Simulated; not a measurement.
# TiMo2S4: densities and their differences, part 2 of 2

Aim: see in TiMo2S4 how the density differs from that of free atoms, which states sit where, where an added electron goes, how expansion changes the bonding charge and how the density follows a moved atom. The geometry is as listed and is not relaxed.

DFT PBEsol, scalar-relativistic, plane waves, PAW. The steps go on from the part before.

## 6. The cell at 120 % of its volume

Fractional coordinates and the k mesh are kept.

File input.yaml:

```yaml
crystal:
  lattice:
    - [0.0, 3.4164090442, 0.0]
    - [-2.663857624, 0.0, 5.8154043331]
    - [6.9315443828, -1.7082045221, 0.0]
  atoms:
    - { symbol: Ti, position: [0.257304, 0.317765, 0.514608] }
    - { symbol: Mo, position: [0.742323, 0.684254, 0.484646] }
    - { symbol: Mo, position: [0.99834, 0.992708, 0.99668] }
    - { symbol: S, position: [0.105549, 0.44373, 0.211098] }
    - { symbol: S, position: [0.894927, 0.558512, 0.789854] }
    - { symbol: S, position: [0.361907, 0.02832, 0.723814] }
    - { symbol: S, position: [0.639651, 0.97471, 0.279302] }
basis:
  ecutwfc: 420
  fft_grid_basis: typed
kpoints:
  mp_grid: { grid: [8, 6, 8] }
hamiltonian:
  xc: pbesol
  pseudopotentials: { kind: paw }
scf:
  occupations: { method: gaussian, width: 0.05 }
output:
  forces: true
  stress: true
  eigenvalues: true
  bader: true
  write_density: true
  volumetric_format: npy
  elf: true
```

Run with:

```bash
$ dft run input.yaml --threads 2 --pin off --max-ram 4096MiB --backend cpu --events-out ev --progress --plain --runs-dir out
```

Log:

```text
Warning: RAYON_NUM_THREADS=2 ignored (pool sized by the plan → 2); use --threads N
Engine: dft, aarch64-unknown-linux-gnu
Pseudopotentials: kind: paw
Pseudopotential: Ti, paw, valence charge 12, recommended cutoff 420 eV (normal), Ti.paw
Pseudopotential: Mo, paw, valence charge 14, recommended cutoff 420 eV (normal), Mo.paw
Pseudopotential: S, paw, valence charge 6, recommended cutoff 420 eV (normal), S.paw
Functional definition: PBEsol
  exchange = pbesol_x
  correlation = pbesol_c
Crystal: 7 atoms, lattice volume = 137.715 Å³
Basis set: ecut = 420 eV, 2691 PW (Γ), exchange–correlation on 48×90×96 points (8 copies of the dense FFT grid, shifted against one another)
Bands: 39, of which v1, the nominal top of the filled ones, is band 32 counted from 1 (31 counted from 0)
Symmetry: 2 space group operations
Space group: Cm (ITA 8), of the structure as read, at distance tolerance 5.2e-5 Å
k-points: 114 of 384 (time reversal used)
Non-local potential: Ti, projectors of the file, l = 0: 3, l = 1: 2, l = 2: 3, l = 3: 1
Non-local potential: Mo, projectors of the file, l = 0: 3, l = 1: 2, l = 2: 2, l = 3: 1
Non-local potential: S, projectors of the file, l = 0: 2, l = 1: 2, l = 2: 2
PAW form: soft (Blöchl's): semilocal exchange-correlation on the pseudo side does not see the compensation charge
PAW frozen core: Ti, regenerated for the run's functional, and the local potential with it (the file was generated under x = pbe(κ = 0.804, μ = 0.2195149727645171), c = pbe(β = 0.06672455060314922))
PAW frozen core: Mo, regenerated for the run's functional, and the local potential with it (the file was generated under x = pbe(κ = 0.804, μ = 0.2195149727645171), c = pbe(β = 0.06672455060314922))
PAW frozen core: S, regenerated for the run's functional, and the local potential with it (the file was generated under x = pbe(κ = 0.804, μ = 0.2195149727645171), c = pbe(β = 0.06672455060314922))
PAW one-centre angular grid: Ti, 590 points (default); XC on 64 Gauss nodes
PAW one-centre angular grid: Mo, 590 points (default); XC on 64 Gauss nodes
PAW one-centre angular grid: S, 110 points (default); XC on 64 Gauss nodes
Initial density: superposition of atomic densities (neutral atoms: chi_scale 0, normalization atom), corrected by the library's trained network
Initial wavefunctions: pseudopotential atomic-orbital guess
Functional: x = pbesol(κ = 0.804, μ = 0.12345679012345678), c = pbesol(β = 0.046)
SCF iter   1: F=—  HF=-15813.108732 eV  |F-HF|=—  |Δ(HF+E_count)|=         —  Δρ=8.49e-3  dr2=1.39e-1  ethr=1.77e-3  ⟨swp⟩=5.7  Hψ=16442  notcnv=0
preconditioner: auto → LDOS  [metal: Δε(μ)=0.007 eV  Ē_g=6.225 eV  σ=0.050 eV  W_gap=0.08  n_scr=38 (ndim 8)  ℏωp=20.0 eV  f_vac=0.011  D(μ)=4.27/eV (n_scr^D=34)  β→1.0]
SCF iter   2: F=—  HF=-15813.106983 eV  |F-HF|=—  |Δ(HF+E_count)|=   1.75e-3  Δρ=6.54e-3  dr2=1.33e-1  ethr=2.18e-4  ⟨swp⟩=2.0  Hψ=8143  notcnv=0  defer=202
preconditioner: auto → Kerker (q_TF=auto, 2.401 Å⁻¹)  [metal: Δε(μ)=0.005 eV  Ē_g=6.279 eV  σ=0.050 eV  W_gap=0.05  n_scr=38 (ndim 8)  ℏωp=20.0 eV  f_vac=0.010  D(μ)=5.69/eV (n_scr^D=48)  β→0.5]
SCF iter   3: F=—  HF=-15813.090869 eV  |F-HF|=—  |Δ(HF+E_count)|=   1.61e-2  Δρ=2.04e-3  dr2=9.00e-3  ethr=2.08e-4  ⟨swp⟩=2.0  Hψ=6199  notcnv=0  defer=202
SCF iter   4: F=—  HF=-15813.090439 eV  |F-HF|=—  |Δ(HF+E_count)|=   4.30e-4  Δρ=8.85e-4  dr2=1.45e-3  ethr=1.41e-5  ⟨swp⟩=1.9  Hψ=4387  notcnv=0  defer=202
SCF iter   5: F=—  HF=-15813.090357 eV  |F-HF|=—  |Δ(HF+E_count)|=   8.17e-5  Δρ=1.89e-4  dr2=1.41e-4  ethr=2.26e-6  ⟨swp⟩=2.8  Hψ=6152  notcnv=0  defer=202
SCF iter   6: F=—  HF=-15813.090352 eV  |F-HF|=—  |Δ(HF+E_count)|=   5.44e-6  Δρ=7.43e-5  dr2=2.27e-5  ethr=2.20e-7  ⟨swp⟩=2.4  Hψ=6402  notcnv=0  defer=202
SCF iter   7: F=—  HF=-15813.090326 eV  |F-HF|=—  |Δ(HF+E_count)|=   2.58e-5  Δρ=2.97e-5  dr2=3.47e-6  ethr=3.54e-8  ⟨swp⟩=2.0  Hψ=5875  notcnv=0  defer=201
SCF iter   8: F=—  HF=-15813.090327 eV  |F-HF|=—  |Δ(HF+E_count)|=   8.62e-7  Δρ=1.18e-5  dr2=4.77e-7  ethr=5.43e-9  ⟨swp⟩=2.0  Hψ=5891  notcnv=0  defer=201
SCF iter   9: F=-15813.090327 eV  HF=-15813.090327 eV  |F-HF|=1.67e-8  |Δ(HF+E_count)|=   9.99e-8  Δρ=4.85e-6  dr2=5.18e-8  ethr=1.56e-10  ⟨swp⟩=8.6  Hψ=16659  notcnv=0
SCF 1 converged in 9 iterations: F = -15813.090327 eV  dr2 = 5.18e-8
SCF converged after 9 iterations
Free energy (F): -15813.090327 eV
Harris-Foulkes:  -15813.090327 eV  (|F-HF|=1.67e-8)
Internal energy: -15813.084038 eV  (E = F + TS)
E sigma→0 (E₀):  -15813.087182 eV
Entropy (-TS):   -0.006288 eV (-0.898 meV/atom)
Fermi energy:    9.860229 eV
--- Per-component energies (eV) ---
  E_band       = -558.121530
  E_kinetic    = 1556.922529
  E_local      = -4342.942404  (includes V_loc(G=0)·N_el)
  E_nonlocal   = 412.286851
  E_hartree    = 1604.433923
  E_xc         = -836.030710
  E_vxc        = -914.975330  (∫ρ·V_xc dr)
  E_paw        = -9645.214191  (= ΣΔE_a)
  E_vpaw       = -478.279428  (= ΣTr[D̂ρ^β])
  E_aug_tail   = 0.000195  (compensation charges beyond the density's cutoff)
  E_ewald      = -4563.346010
  E_core_change = 0.805780  (= ΣΔE_core)
  E_smearing   = -0.006288  (= −TS)
  E_closure    = 0.000000  (closes the sum)
  Σ components = -15813.090327   (vs F -15813.090327, Δ=0.00e0)
--- Forces (eV/Å), atoms counted from 1 ---
  atom   1  Ti    -0.49634223     0.00000000     0.85390630
  atom   2  Mo     0.47738468    -0.00000000    -0.83769838
  atom   3  Mo    -0.15275060    -0.00000000    -0.24583766
  atom   4  S      1.75519545     0.00000000     0.16334954
  atom   5  S     -1.69412351     0.00000000     0.49617844
  atom   6  S      0.63813639    -0.00000000    -0.92727610
  atom   7  S     -0.52747883     0.00000000     0.49735001
  max |Σ_I F_I| component: 2.78e-5 eV/Å
--- Stress (GPa, compression-positive) ---
      -23.877094      -0.000000      -1.898809
       -0.000000     -21.190857      -0.000000
       -1.898808      -0.000000     -23.216252
  P = ⅓ Tr σ = -22.7614 GPa (-227.614 kbar)
--- Band table (eV; the first three rows and the last of 114) ---
  k-point 0: bands = ["-51.4901", "-51.3760", "-47.4436", "-25.6672", "-25.5045", "-25.4967", "-25.4783", "-25.4280", "-25.3683", "-23.8255", "-23.7730", "-23.7034", "-4.2335", "-3.0839", "-3.0209", "-2.9308", "3.6412", "4.1780", "4.4608", "5.5697", "6.0793", "6.4057", "6.9236", "7.0564", "7.6354", "7.8564", "7.9586", "8.2133", "8.5767", "8.8301", "9.0922", "9.5779", "9.8451", "10.0124", "10.6617", "11.0762", "11.2644", "11.5092", "11.6493"]
  k-point 1: bands = ["-51.4901", "-51.3760", "-47.4436", "-25.6669", "-25.5047", "-25.4967", "-25.4785", "-25.4280", "-25.3683", "-23.8255", "-23.7730", "-23.7035", "-4.1971", "-3.1246", "-3.0283", "-2.9408", "3.7535", "4.1265", "4.5594", "5.5888", "6.0555", "6.4087", "6.9498", "7.0455", "7.4864", "7.6456", "7.9121", "8.2367", "8.6421", "8.6652", "9.1303", "9.6816", "9.9133", "10.1026", "10.5064", "11.1767", "11.2429", "11.5432", "11.5890"]
  k-point 2: bands = ["-51.4901", "-51.3760", "-47.4436", "-25.6662", "-25.5051", "-25.4967", "-25.4788", "-25.4280", "-25.3682", "-23.8255", "-23.7730", "-23.7035", "-4.0917", "-3.2605", "-3.0432", "-2.9468", "3.9650", "4.1665", "4.7611", "5.6248", "5.9853", "6.4143", "6.8230", "7.0306", "7.0825", "7.6652", "7.6766", "8.1675", "8.3125", "8.8735", "9.1970", "9.7534", "10.0916", "10.2337", "10.3170", "11.1030", "11.3715", "11.5866", "11.5870"]
  k-point 113: bands = ["-51.4835", "-51.3691", "-47.4382", "-25.6514", "-25.6063", "-25.5447", "-25.4898", "-25.4677", "-25.3561", "-23.8457", "-23.8183", "-23.6962", "-2.9813", "-2.8128", "-2.8119", "-2.6806", "3.7765", "4.1172", "4.7585", "5.0709", "5.4557", "5.7658", "5.9360", "6.2844", "6.6585", "6.8480", "7.0140", "7.0968", "8.5130", "8.6974", "9.2575", "9.5373", "10.7498", "11.0590", "11.1474", "11.3016", "11.5330", "11.6771", "11.8506"]
--- Bader charges: 7 sites ---
  site symbol  charge [e]  shift [e]
     0     Ti      1.4971     0.0011
     1     Mo      0.9436     0.0008
     2     Mo      1.1287     0.0008
     3      S     -0.8298     0.0004
     4      S     -0.8864     0.0002
     5      S     -0.8933     0.0001
     6      S     -0.9599     0.0002
  estimated error of the sums over rays = 7.9e-4 e
```

Wall time 1.7 min (2 threads of Arm Neoverse N1, shared host); peak memory 0.68 GiB.

Deformation density at this volume.

Deformation density in a lattice plane of the grid's cell (edges 3.42 and 7.14 Å, at 0.975 of the third edge), which holds Mo and S.

Ten even steps from ' ' (-280.22 × 10⁻³ e/Å³) to '@' (75.48 × 10⁻³ e/Å³):
```
##++--**##%%%%%%**==--**
--::==##%%%%%%%%##==..--
++**%%@@@@%%@@@@%%##++++
%%@@@@@@####%%@@@@%%%%##
%%@@@@##++++##@@@@%%%%%%
%%%%%%**++**##%%%%%%%%%%
%%%%##******##%%%%%%##%%
%%%%########%%%%%%######
########################
########################
################%%%%%%##
########################
############****##****##
############**********##
%%%%%%%%%%%%##****##%%%%
%%%%%%@@@@@@%%####@@@@@@
######%%@@@@@@%%@@@@@@%%
++++--++%%@@@@@@@@%%**==
%%++  --##%%%%%%%%++....
**##++++##%%%%%%##++++##
```
Columns run along the first of these edges and rows up along the second, over one cell in 12 and 20 even steps from the bottom left corner. Atoms in the plane (fractional): Mo at (1.00, 1.00), S at (0.64, 0.28).

*Where does charge go when the atoms form this crystal?*

Mo–S (2.54 Å): Δρ is +0.07 e/Å³ at the midpoint. S–Ti (2.55 Å): Δρ is +0.06 e/Å³ at the midpoint. Mo–S (2.63 Å): Δρ is +0.05 e/Å³ at the midpoint. In all about 0.23 e an atom is rearranged against the free atoms. Bader charges: Ti +1.50, Mo +0.94 to +1.13 and S −0.96 to −0.83 e.

## 7. Moving S4 by 0.05 Å

The shift is (0.000, 0.050, 0.000) Å; all periodic copies of the atom move with it.

File input.yaml:

```yaml
crystal:
  lattice:
    - [0.0, 3.214964, 0.0]
    - [-2.506786, 0.0, 5.472505]
    - [6.522833, -1.607482, 0.0]
  atoms:
    - { symbol: Ti, position: [0.257304, 0.317765, 0.514608] }
    - { symbol: Mo, position: [0.742323, 0.684254, 0.484646] }
    - { symbol: Mo, position: [0.99834, 0.992708, 0.99668] }
    - { symbol: S, position: [0.1211012737, 0.44373, 0.211098] }
    - { symbol: S, position: [0.894927, 0.558512, 0.789854] }
    - { symbol: S, position: [0.361907, 0.02832, 0.723814] }
    - { symbol: S, position: [0.639651, 0.97471, 0.279302] }
basis:
  ecutwfc: 420
  fft_grid_basis: typed
kpoints:
  mp_grid: { grid: [8, 6, 8] }
hamiltonian:
  xc: pbesol
  pseudopotentials: { kind: paw }
scf:
  occupations: { method: gaussian, width: 0.05 }
output:
  forces: true
  stress: true
  eigenvalues: true
  bader: true
  write_density: true
  volumetric_format: npy
```

Run with:

```bash
$ dft run input.yaml --threads 2 --pin off --max-ram 4096MiB --backend cpu --events-out ev --progress --plain --runs-dir out
```

Log (excerpt; [...] marks lines left out):

```text
Warning: RAYON_NUM_THREADS=2 ignored (pool sized by the plan → 2); use --threads N
[...]
Pseudopotentials: kind: paw
Pseudopotential: Ti, paw, valence charge 12, recommended cutoff 420 eV (normal), Ti.paw
Pseudopotential: Mo, paw, valence charge 14, recommended cutoff 420 eV (normal), Mo.paw
Pseudopotential: S, paw, valence charge 6, recommended cutoff 420 eV (normal), S.paw
Functional definition: PBEsol
[...]
Crystal: 7 atoms, lattice volume = 114.762 Å³
[...]
        0.591662      -5.609751       0.592602
       -0.433545       0.592602      -6.264023
  P = ⅓ Tr σ = -6.0614 GPa (-60.614 kbar)
--- Band table (eV; the first three rows and the last of 196) ---
[...]
--- Bader charges: 7 sites ---
  site symbol  charge [e]  shift [e]
     0     Ti      1.4553     0.0008
     1     Mo      0.9479     0.0024
     2     Mo      1.1231     0.0012
     3      S     -0.8218     0.0010
     4      S     -0.8720     0.0009
     5      S     -0.8862     0.0005
     6      S     -0.9463     0.0004
  estimated error of the sums over rays = 8.8e-4 e
```

It took 2 min on 2 threads of Arm Neoverse N1, shared host; peak memory 0.82 GiB.

Change of the density less the rigid motion of the neutral atom's own density.

About 0.04 e is rearranged in the cell. The largest gain outside the cores, 0.01 e/Å³, lies 1.3 Å from a Mo nucleus, and the largest loss, 0.01 e/Å³, 1.3 Å from a Mo nucleus.

The force on it changes by 0.43 eV/Å along the move, against it: a stiffness of about 8.5 eV/Å² for this sublattice shift.

## 8. Summary of results

This closing draws on all 2 parts.

```
                         quantity                                                                               value
                  gap on the mesh                                                                        none (metal)
                         pressure                                                                            -6.1 GPa
                    Bader charges                                     Ti +1.46, Mo +0.95 to +1.12, S -0.95 to -0.82 e
    the states at the Fermi level                                          Mo 4d (70 %), S 3p (15 %) and Ti 3d (15 %)
                  at 120 % volume  -22.8 GPa, gap none (metal), Bader Ti +1.50, Mo +0.94 to +1.13, S -0.96 to -0.83 e
stiffness against the shift of S4                                                                           8.5 eV/Å²
```

In words: Mo–S (2.39 Å): Δρ is +0.07 e/Å³ at the midpoint. S–Ti (2.40 Å): Δρ is +0.08 e/Å³ at the midpoint. In space (atomic cells sized by Bader volumes, not orbital character) the change of density that the added electron brings, screening included, divides as S about 60 %, Mo about 30 % and Ti about 10 %; this need not match the band edge's orbital character. Mo–S goes from 2.39 to 2.54 Å with the volume, and the deformation density at its midpoint stays at +0.07 e/Å³.
